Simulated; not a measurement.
**AlGe+ (singlet): one geometry, many settings at distance Ge1–Al2 = 6.782 Å**

What do other methods and options give for AlGe+ (singlet) at this geometry, and how long do they take?

Computed with an electronic-structure code, Gaussian basis. Level: the settings change from run to run.

17 further runs of the same task are left out: 15 that didn't finish, 2 set aside as unsound or not needed.

## Step 1: What is computed

The geometry derives from a PBE0/def2-TZVP stationary point (not a proven minimum). One bond is set to the value named and the two fragments are kept rigid. No spin-orbit coupling is included. The filled d shell of Ge may be among the frozen orbitals whatever the setting's name suggests; the logs give the count.

2 atoms, charge 1, spin multiplicity 1.

Atoms are counted from 1 here; the program's logs count them from 0.

No contacts short enough for the rule that draws bonds.

## Step 2: CISD/def2-mTZVP

in.yaml

```yaml
crystal:
  periodic: [false, false, false]
  atoms:
    - {symbol: Ge, position_ang: [0.000000, 0.000000, 0.000000]}
    - {symbol: Al, position_ang: [0.000000, 0.000000, 6.782000]}
basis:
  gaussian: {orbitals: def2-mTZVP, point_charges: [{charge: 0.50, position_ang: [2.767, 0.339, -0.121]}]}
total_charge: 1
correlation: {active_space: {ras: {orbitals: [3, 0, 36], electrons: 6, max_holes: 2, max_particles: 2}, fixed_orbitals: true}}
scf: {lower_state_search: light}
output: {forces: true}
```

Run with:

```console
dft run in.yaml --threads 1 --pin off --events-out ev --progress --plain --max-ram 2393MiB
```

Standard output:

```text
Functional definition: HF
  name "HF"
  cite "Fock, Z. Phys. 61, 126 (1930) doi:10.1007/BF01340294"
  parent pbe
  exchange = exact_x
  correlation = 0
530 factors; integrals over basis functions are off by at most 1.9e-4 eV
mean field evaluation 1: about -63046.3725 eV, gradient 8.4e0 eV
mean field evaluation 2: about -63046.3725 eV, gradient 8.4e0 eV
mean field evaluation 4: about -63046.5427 eV, gradient 6.2e-1 eV
mean field evaluation 8: about -63046.5449 eV, gradient 3.9e-4 eV
mean field evaluation 16: about -63046.5446 eV, gradient 2.1e-1 eV
mean field evaluation 32: about -63046.5045 eV, gradient 4.9e0 eV
mean field -63046.54490570 eV, -2316.9177908016 hartree, gradient 8.8e-7 eV, S^2 0.000000; 8 other end points of the search recorded, 0 dependent functions left out
reference -63046.54490570 eV, -2316.9177908016 hartree; 22, 22 occupied and 36, 36 virtual orbitals, 530 factors
state -63049.30360062 eV, -2317.0191709698 hartree
the calculation of the forces begins
Total energy: -63049.30360062 eV, -2317.0191709698 hartree
Atom 0 at     0.000000     0.000000     0.000000 Å, force     0.635689     0.077882    -0.059222 eV/Å
Atom 1 at     0.000000     0.000000     6.782000 Å, force    -0.041350    -0.005066     0.134582 eV/Å
Dipole moment:    -0.204355    -0.025037     4.805082 e Å
```

Run time: 2.1 s. Hardware: 1 thread of Arm Neoverse V1, shared host.

From the report: 15,661 determinants.

## Step 3: CCSD(T) on RHF/cc-pVDZ

in.yaml

```yaml
crystal:
  periodic: [false, false, false]
  atoms:
    - {symbol: Ge, position_ang: [0.000000, 0.000000, 0.000000]}
    - {symbol: Al, position_ang: [0.000000, 0.000000, 6.782000]}
basis:
  gaussian: {orbitals: cc-pVDZ}
total_charge: 1
magnetization: {spin_polarized: false}
hamiltonian: {pseudopotentials: {relativity: scalar}}
correlation: {method: ccsd_t, electrons: all}
accuracy: high
output: {forces: true}
```

Same command.

Standard output, cut to the lines that bear on the results:

```text
Functional definition: HF
  name "HF"
  cite "Fock, Z. Phys. 61, 126 (1930) doi:10.1007/BF01340294"
  parent pbe
[...]
755 factors; integrals over basis functions are off by at most 4.4e-9 eV
[...]
mean field -63522.67227833 eV, -2334.4151490150 hartree, gradient 2.3e-8 eV, S^2 0.000000; 10 other end points of the search recorded, 0 dependent functions left out; unrestricted orbitals would lower it
determinant -63522.67227833 eV, -2334.4151490150 hartree, with singles and doubles -63526.39590464 eV, -2334.5519897577 hartree
determinant -63522.50410636 eV, -2334.4089688089 hartree, with singles and doubles -63526.30312455 eV, -2334.5485801524 hartree
determinant -63522.67227833 eV, -2334.4151490150 hartree, with singles and doubles -63526.46534438 eV, -2334.5545416213 hartree
determinant -63522.50410636 eV, -2334.4089688089 hartree, with singles and doubles -63526.34644968 eV, -2334.5501723216 hartree
unrestricted determinant -63523.88836105 eV, -2334.4598392307 hartree, S^2 1.0224
reference -63522.67227833 eV, -2334.4151490150 hartree; 22, 22 occupied and 23, 23 virtual orbitals, 755 factors
second order -2.75213221 eV of doubles, -0.00000000 eV of singles
cycle   1  -3.79307034 eV  change   -4.3e-6 eV  update   4.6e-6
[...]
cycle  23  -3.79306642 eV  change    3.1e-9 eV  update   1.9e-9
perturbative correction -0.11386225 eV, -0.0041843607 hartree
[...]
Total energy: -63526.57920701 eV, -2334.5587259956 hartree
Relativity: scalar
Atom 0 at     0.000000     0.000000     0.000000 Å, force     0.000000     0.000000     0.060163 eV/Å
Atom 1 at     0.000000     0.000000     6.782000 Å, force    -0.000000    -0.000000    -0.060163 eV/Å
Dipole moment:     0.000000    -0.000000     4.670781 e Å
```

Wall time 24 s (1 thread of Arm Neoverse V1, shared host); peak memory 0.4 GiB.

From the report: correlation -3.9069 eV; T1 0.004; largest double amplitude 0.29.

## Step 4: CCSDT on UHF/6-31G

in.yaml

```yaml
crystal:
  periodic: [false, false, false]
  atoms:
    - {symbol: Ge, position_ang: [0.000000, 0.000000, 0.000000]}
    - {symbol: Al, position_ang: [0.000000, 0.000000, 6.782000]}
basis:
  gaussian: {orbitals: 6-31G, point_charges: [{charge: 1.00, position_ang: [2.950, -0.624, -0.871]}]}
total_charge: 1
magnetization: {spin_polarized: true, initial_magnetization: 0}
correlation: {method: ccsdt, electrons: outside_noble_gas}
accuracy: high
scf: {lower_state_search: off}
```

Launched as before.

Standard output, cut to the lines that bear on the results:

```text
Functional definition: HF
  name "HF"
  cite "Fock, Z. Phys. 61, 126 (1930) doi:10.1007/BF01340294"
  parent pbe
[...]
619 factors; integrals over basis functions are off by at most 4.1e-9 eV
[...]
mean field -63036.92632842 eV, -2316.5643146061 hartree, gradient 1.6e-8 eV, S^2 0.000000; 0 other end points of the search recorded, 0 dependent functions left out
19 core orbitals not correlated: weight in the atoms' cores, before any rotation towards them, 1.000 or more for the frozen orbitals, at most 0.000 for the correlated occupied ones
reference -63036.92632842 eV, -2316.5643146061 hartree; 3, 3 occupied and 20, 20 virtual orbitals, 619 factors
second order -1.25827279 eV of doubles, -0.00000000 eV of singles
cycle   1  -1.72867966 eV  change   -4.7e-1 eV  update   8.4e-2
[...]
cycle  58  -2.07791225 eV  change  -1.3e-11 eV  update  6.7e-10
Total energy: -63039.00424067 eV, -2316.6406764727 hartree
Checks for a lower state left out: stability, starts, cluster_reference, orbital_swaps, neighbouring_geometries, increment
```

It took 4.3 s on 1 thread of Arm Neoverse V1, shared host.

From the report: ⟨S²⟩ of the determinant 0.000 (pure singlet: 0.00); correlation -2.0779 eV; T1 0.006; largest double amplitude 0.14.

## Step 5: BCCD on RHF/cc-pVDZ

in.yaml

```yaml
crystal:
  periodic: [false, false, false]
  atoms:
    - {symbol: Ge, position_ang: [0.000000, 0.000000, 0.000000]}
    - {symbol: Al, position_ang: [0.000000, 0.000000, 6.782000]}
basis:
  gaussian: {orbitals: cc-pVDZ, fitting: {mean_field: def2-universal-jkfit}}
total_charge: 1
magnetization: {spin_polarized: false}
correlation: {method: bccd, electrons: outside_noble_gas}
scf: {lower_state_search: light}
```

Same command.

Standard output, cut to the lines that bear on the results:

```text
Functional definition: HF
  name "HF"
  cite "Fock, Z. Phys. 61, 126 (1930) doi:10.1007/BF01340294"
  parent pbe
[...]
394 factors; integrals over basis functions are off by at most 5.2e-2 eV
[...]
mean field -63046.13673562 eV, -2316.9027908277 hartree, gradient 1.2e-6 eV, S^2 0.000000; 7 other end points of the search recorded, 0 dependent functions left out; unrestricted orbitals would lower it
determinant -63046.13673562 eV, -2316.9027908277 hartree, with singles and doubles -63049.18163743 eV, -2317.0146889052 hartree
determinant -63045.96724955 eV, -2316.8965623295 hartree, with singles and doubles -63049.14619013 eV, -2317.0133862412 hartree
determinant -63046.13673562 eV, -2316.9027908277 hartree, with singles and doubles -63049.25409755 eV, -2317.0173517655 hartree
determinant -63045.96724955 eV, -2316.8965623295 hartree, with singles and doubles -63049.13937668 eV, -2317.0131358513 hartree
unrestricted determinant -63047.34679090 eV, -2316.9472595391 hartree, S^2 1.0229
19 core orbitals not correlated: weight in the atoms' cores, before any rotation towards them, 1.000 or more for the frozen orbitals, at most 0.000 for the correlated occupied ones
reference -63046.13673562 eV, -2316.9027908277 hartree; 3, 3 occupied and 23, 23 virtual orbitals, 394 factors
second order -2.03159523 eV of doubles, -0.00000000 eV of singles
cycle   1  -3.11672343 eV  change    6.4e-4 eV  update   1.5e-3
[...]
cycle  11  -3.11636727 eV  change   -1.1e-6 eV  update   6.5e-6
Total energy: -63049.25310289 eV, -2317.0173152124 hartree
```

It took 1.4 s on 1 thread of Arm Neoverse V1, shared host.

From the report: correlation -3.1164 eV; largest double amplitude 0.31.

## Step 6: CASSCF(4,7)/6-31G

in.yaml

```yaml
crystal:
  periodic: [false, false, false]
  atoms:
    - {symbol: Ge, position_ang: [0.000000, 0.000000, 0.000000]}
    - {symbol: Al, position_ang: [0.000000, 0.000000, 6.782000]}
basis:
  gaussian: {orbitals: 6-31G}
total_charge: 1
correlation: {active_space: {window: {electrons: 4, orbitals: 7}, states: [{multiplicity: 1, weights: [1, 0.5, 1, 1]}]}}
output: {forces: true}
```

Same command.

Standard output, cut to the lines that bear on the results:

```text
Functional definition: HF
  name "HF"
  cite "Fock, Z. Phys. 61, 126 (1930) doi:10.1007/BF01340294"
  parent pbe
[...]
631 factors; integrals over basis functions are off by at most 1.2e-7 eV
[...]
mean field -63037.59354793 eV, -2316.5888344709 hartree, gradient 1.8e-6 eV, S^2 0.000000; 9 other end points of the search recorded, 0 dependent functions left out
reference -63037.59354793 eV, -2316.5888344709 hartree; 22, 22 occupied and 20, 20 virtual orbitals, 631 factors
state -63038.56843975 eV, -2316.6246610843 hartree
state -63038.53379394 eV, -2316.6233878745 hartree
state -63038.51885828 eV, -2316.6228389991 hartree
state -63038.42244775 eV, -2316.6192959775 hartree
[...]
Total energy: -63038.50761221 eV, -2316.6224257138 hartree
Atom 0 at     0.000000     0.000000     0.000000 Å, force    -0.000000     0.000000     0.031852 eV/Å
Atom 1 at     0.000000     0.000000     6.782000 Å, force     0.000000    -0.000000    -0.031852 eV/Å
Dipole moment:    -0.005403     0.015990     4.676083 e Å
```

Wall time 15 s (1 thread of Arm Neoverse V1, shared host).

From the report: 441 determinants; active occupations (of the averaged states) 1.96, 0.87, 0.64, 0.52, 0.01, 0.01, 0.01.

## Step 7: NEVPT2(2,2)/6-31G

in.yaml

```yaml
crystal:
  periodic: [false, false, false]
  atoms:
    - {symbol: Ge, position_ang: [0.000000, 0.000000, 0.000000]}
    - {symbol: Al, position_ang: [0.000000, 0.000000, 6.782000]}
basis:
  gaussian: {orbitals: 6-31G}
total_charge: 1
correlation: {method: sc_nevpt2, electrons: valence, active_space: {window: {electrons: 2, orbitals: 2}}}
```

The command is unchanged.

Standard output, cut to the lines that bear on the results:

```text
Functional definition: HF
  name "HF"
  cite "Fock, Z. Phys. 61, 126 (1930) doi:10.1007/BF01340294"
  parent pbe
[...]
388 factors; integrals over basis functions are off by at most 6.1e-4 eV
[...]
mean field -63037.59354916 eV, -2316.5888345161 hartree, gradient 7.9e-6 eV, S^2 0.000000; 7 other end points of the search recorded, 0 dependent functions left out; unrestricted orbitals would lower it
reference -63037.59354916 eV, -2316.5888345161 hartree; 22, 22 occupied and 20, 20 virtual orbitals, 388 factors
state -63038.01596690 eV, -2316.6043580816 hartree
state -63038.01596690 eV, -2316.6043580816 hartree; corrected -63043.33212242 eV, -2316.7997231937 hartree
state -63037.92118804 eV, -2316.6008750227 hartree
state -63037.92118804 eV, -2316.6008750227 hartree; corrected -63043.15017418 eV, -2316.7930367190 hartree
state -63038.01596690 eV, -2316.6043580816 hartree; corrected -63043.33212242 eV, -2316.7997231937 hartree
state -63037.97581022 eV, -2316.6028823509 hartree
state -63037.97581022 eV, -2316.6028823509 hartree; corrected -63043.14476676 eV, -2316.7928380001 hartree
state -63038.01596690 eV, -2316.6043580816 hartree; corrected -63043.33212242 eV, -2316.7997231937 hartree
[...]
the orbitals are reached from a further start. From the first start the search ends at -63037.97579811 eV, -2316.6028819058 hartree
Total energy: -63043.33212242 eV, -2316.7997231937 hartree
```

Run time: 3.4 s. Hardware: 1 thread of Arm Neoverse V1, shared host.

From the report: 2 determinants; active occupations 1.18, 0.82.

## Step 8: CCSD on UHF/cc-pVTZ-DK

in.yaml

```yaml
crystal:
  periodic: [false, false, false]
  atoms:
    - {symbol: Ge, position_ang: [0.000000, 0.000000, 0.000000]}
    - {symbol: Al, position_ang: [0.000000, 0.000000, 6.782000]}
basis:
  gaussian: {orbitals: cc-pVTZ-DK}
total_charge: 1
magnetization: {spin_polarized: true, initial_magnetization: 0}
correlation: {method: ccsd, electrons: outside_noble_gas}
output: {forces: true}
```

Launched as before.

Standard output, cut to the lines that bear on the results:

```text
Functional definition: HF
  name "HF"
  cite "Fock, Z. Phys. 61, 126 (1930) doi:10.1007/BF01340294"
  parent pbe
[...]
500 factors; integrals over basis functions are off by at most 5.1e-4 eV
[...]
mean field -63651.87011938 eV, -2339.1630821001 hartree, gradient 5.6e-8 eV, S^2 1.028417; 30 other end points of the search recorded, 0 dependent functions left out
determinant -63651.87011938 eV, -2339.1630821001 hartree, with singles and doubles -63654.77742950 eV, -2339.2699237762 hartree
determinant -63651.86973029 eV, -2339.1630678013 hartree, with singles and doubles -63654.77926413 eV, -2339.2699911977 hartree
determinant -63651.78492943 eV, -2339.1599514270 hartree, with singles and doubles -63654.70099482 eV, -2339.2671148538 hartree
determinant -63650.46059619 eV, -2339.1112830784 hartree, with singles and doubles -63653.27148648 eV, -2339.2145813912 hartree
[...]
determinant -63650.49642003 eV, -2339.1125995800 hartree, with singles and doubles -63654.03305180 eV, -2339.2425684003 hartree
19 core orbitals not correlated: weight in the atoms' cores, before any rotation towards them, 1.000 or more for the frozen orbitals, at most 0.000 for the correlated occupied ones
reference -63651.87011938 eV, -2339.1630821001 hartree; 3, 3 occupied and 55, 55 virtual orbitals, 500 factors
second order -2.00079658 eV of doubles, -0.00000000 eV of singles
cycle   1  -2.85847913 eV  change   -9.1e-7 eV  update   6.0e-6
[...]
cycle 127  -2.85849143 eV  change   2.3e-12 eV  update  7.5e-10
WARN: the results are in doubt because among natural orbitals the method converges to other amplitudes
[...]
Total energy: -63654.72861081 eV, -2339.2681297226 hartree
Relativity: scalar
Atom 0 at     0.000000     0.000000     0.000000 Å, force    -0.000000     0.000000     0.030316 eV/Å
Atom 1 at     0.000000     0.000000     6.782000 Å, force     0.000000    -0.000000    -0.030316 eV/Å
Dipole moment:    -0.000000     0.000000     4.697000 e Å
In doubt: among natural orbitals the method converges to other amplitudes
```

Run time: 65 s. Hardware: 1 thread of Arm Neoverse V1, shared host; peak memory 0.3 GiB.

From the report: ⟨S²⟩ of the determinant 1.028 (pure singlet: 0.00); correlation -2.8585 eV; T1 0.014; largest double amplitude 0.24. The determinant is far from a pure spin state, so its energy mixes those of several spin states (harmless only where they are near-degenerate, as at dissociation). The program marks this result as in doubt; its last lines say why.

## Step 9: CCSD/cc-pVDZ

in.yaml

```yaml
crystal:
  periodic: [false, false, false]
  atoms:
    - {symbol: Ge, position_ang: [0.000000, 0.000000, 0.000000]}
    - {symbol: Al, position_ang: [0.000000, 0.000000, 6.782000]}
basis:
  gaussian: {orbitals: cc-pVDZ}
total_charge: 1
magnetization: {spin_polarized: false}
hamiltonian: {xc: {name: r2SCAN}}
correlation: {method: ccsd, electrons: all}
```

The command is unchanged.

Standard output, cut to the lines that bear on the results:

```text
Functional definition: r2SCAN
  name "r2SCAN"
  cite "Furness, Kaplan, Ning, Perdew & Sun, J. Phys. Chem. Lett. 11, 8208 (2020) doi:10.1021/acs.jpclett.0c02405"
  cite "Furness, Kaplan, Ning, Perdew & Sun, J. Phys. Chem. Lett. 11, 9248 (2020) doi:10.1021/acs.jpclett.0c03077"
  parent r2scan
[...]
511 factors; integrals over basis functions are off by at most 1.7e-4 eV
[...]
mean field -63101.71519997 eV, -2318.9452617201 hartree, gradient 2.0e-6 eV, S^2 0.000000; 12 other end points of the search recorded, 0 dependent functions left out; unrestricted orbitals would lower it
unrestricted determinant -63047.34805340 eV, -2316.9473059349 hartree, S^2 1.0229
reference -63045.20723108 eV, -2316.8686321660 hartree; 22, 22 occupied and 23, 23 virtual orbitals, 511 factors
second order -3.48109568 eV of doubles, -0.81282153 eV of singles
cycle   1  -3.81325388 eV  change   -8.6e-3 eV  update   2.3e-1
[...]
cycle  21  -4.73251252 eV  change   -2.1e-6 eV  update   3.6e-6
WARN: these amplitudes may be one of several solutions (largest doubles amplitude 0.32, level shift 1.39 eV)
Total energy: -63049.93974360 eV, -2317.0425487931 hartree
```

It took 17 s on 1 thread of Arm Neoverse V1, shared host.

From the report: correlation -4.7325 eV; T1 0.056; largest double amplitude 0.32. The orbitals are Kohn-Sham ones, so correlation energy and T1 don't compare with those on Hartree-Fock orbitals. The report flags that the cluster equations may have other roots.

## Step 10: CCSDT on UHF/def2-SVP

in.yaml

```yaml
crystal:
  periodic: [false, false, false]
  atoms:
    - {symbol: Ge, position_ang: [0.000000, 0.000000, 0.000000]}
    - {symbol: Al, position_ang: [0.000000, 0.000000, 6.782000]}
basis:
  gaussian: {orbitals: def2-SVP}
total_charge: 1
magnetization: {spin_polarized: true, initial_magnetization: 0}
hamiltonian: {pseudopotentials: {relativity: scalar}}
correlation: {method: ccsdt, electrons: outside_noble_gas}
accuracy: high
```

The command is unchanged.

Standard output, cut to the lines that bear on the results:

```text
Functional definition: HF
  name "HF"
  cite "Fock, Z. Phys. 61, 126 (1930) doi:10.1007/BF01340294"
  parent pbe
[...]
688 factors; integrals over basis functions are off by at most 4.8e-9 eV
[...]
mean field -63515.84182597 eV, -2334.1641345204 hartree, gradient 4.2e-9 eV, S^2 1.022585; 29 other end points of the search recorded, 0 dependent functions left out
determinant -63515.84182597 eV, -2334.1641345204 hartree, with singles and doubles -63518.44048184 eV, -2334.2596333622 hartree
determinant -63515.84086248 eV, -2334.1640991128 hartree, with singles and doubles -63518.44612560 eV, -2334.2598407667 hartree
determinant -63515.76210996 eV, -2334.1612050113 hartree, with singles and doubles -63518.38200873 eV, -2334.2574845151 hartree
determinant -63514.41535506 eV, -2334.1117126816 hartree, with singles and doubles -63516.85766556 eV, -2334.2014659370 hartree
[...]
determinant -63515.76210996 eV, -2334.1612050113 hartree, with singles and doubles -63518.39326958 eV, -2334.2578983437 hartree
determinant -63514.61936806 eV, -2334.1192100209 hartree, with singles and doubles -63517.67072602 eV, -2334.2313453575 hartree
determinant -63514.45197950 eV, -2334.1130586047 hartree, with singles and doubles -63517.63949081 eV, -2334.2301974850 hartree
19 core orbitals not correlated: weight in the atoms' cores, before any rotation towards them, 1.000 or more for the frozen orbitals, at most 0.000 for the correlated occupied ones
reference -63515.84182597 eV, -2334.1641345204 hartree; 3, 3 occupied and 28, 28 virtual orbitals, 688 factors
second order -1.69526148 eV of doubles, -0.00000000 eV of singles
cycle   1  -2.19524965 eV  change   -5.0e-1 eV  update   7.9e-2
[...]
cycle  88  -2.96260761 eV  change   9.9e-11 eV  update  2.4e-10
WARN: the results are in doubt because among natural orbitals full CI differs from the method by +1.072 eV
Total energy: -63518.80443358 eV, -2334.2730083420 hartree
Relativity: scalar
In doubt: among natural orbitals full CI differs from the method by +1.072 eV
```

Run time: 45 s. Hardware: 1 thread of Arm Neoverse V1, shared host.

From the report: ⟨S²⟩ of the determinant 1.023 (pure singlet: 0.00); correlation -2.9626 eV; T1 0.016; largest double amplitude 0.85. The determinant is far from a pure spin state, so its energy mixes those of several spin states (harmless only where they are near-degenerate, as at dissociation). Mind the lines of doubt at the end of the log.

## Step 11: All runs side by side

Where basis and cores are those of an earlier FCI/cc-pVDZ run (-63049.3731 eV), and the state is the same kind, the miss against it is given. † marks a result that the program doubts.

```csv
level,correlated,functions,energy (eV),from FCI (meV),time
CISD/def2-mTZVP (beside a point charge),outside noble gas,58,-63049.3036,,2.1 s
CCSD(T) on RHF/cc-pVDZ (relativity set),all,45,-63526.5792,,24 s
CCSDT on UHF/6-31G (beside a point charge),outside noble gas,42,-63039.0042,,4.3 s
BCCD on RHF/cc-pVDZ,outside noble gas,45,-63049.2531,120.0,1.4 s
"CASSCF(4,7)/6-31G (mean of several states)",,42,-63038.5076,,15 s
"NEVPT2(2,2)/6-31G",valence,42,-63043.3321,,3.4 s
CCSD on UHF/cc-pVTZ-DK †,outside noble gas,77,-63654.7286,,65 s
CCSD/cc-pVDZ (on r2SCAN orbitals) †,all,45,-63049.9397,,17 s
CCSDT on UHF/def2-SVP (relativity set) †,outside noble gas,50,-63518.8044,,45 s
```

## Step 12: Summary of results

| quantity | value |
| --- | --- |
| runs | 9 |
| quickest | BCCD on RHF/cc-pVDZ, 1.4 s |
| slowest | CCSD on UHF/cc-pVTZ-DK †, 65 s |

**Reading.** Total energies in different bases, with other cores or another treatment of relativity can't be set against each other. CCSD on UHF/cc-pVTZ-DK † took 45 times as long as BCCD on RHF/cc-pVDZ; the jobs differ in more than the method.
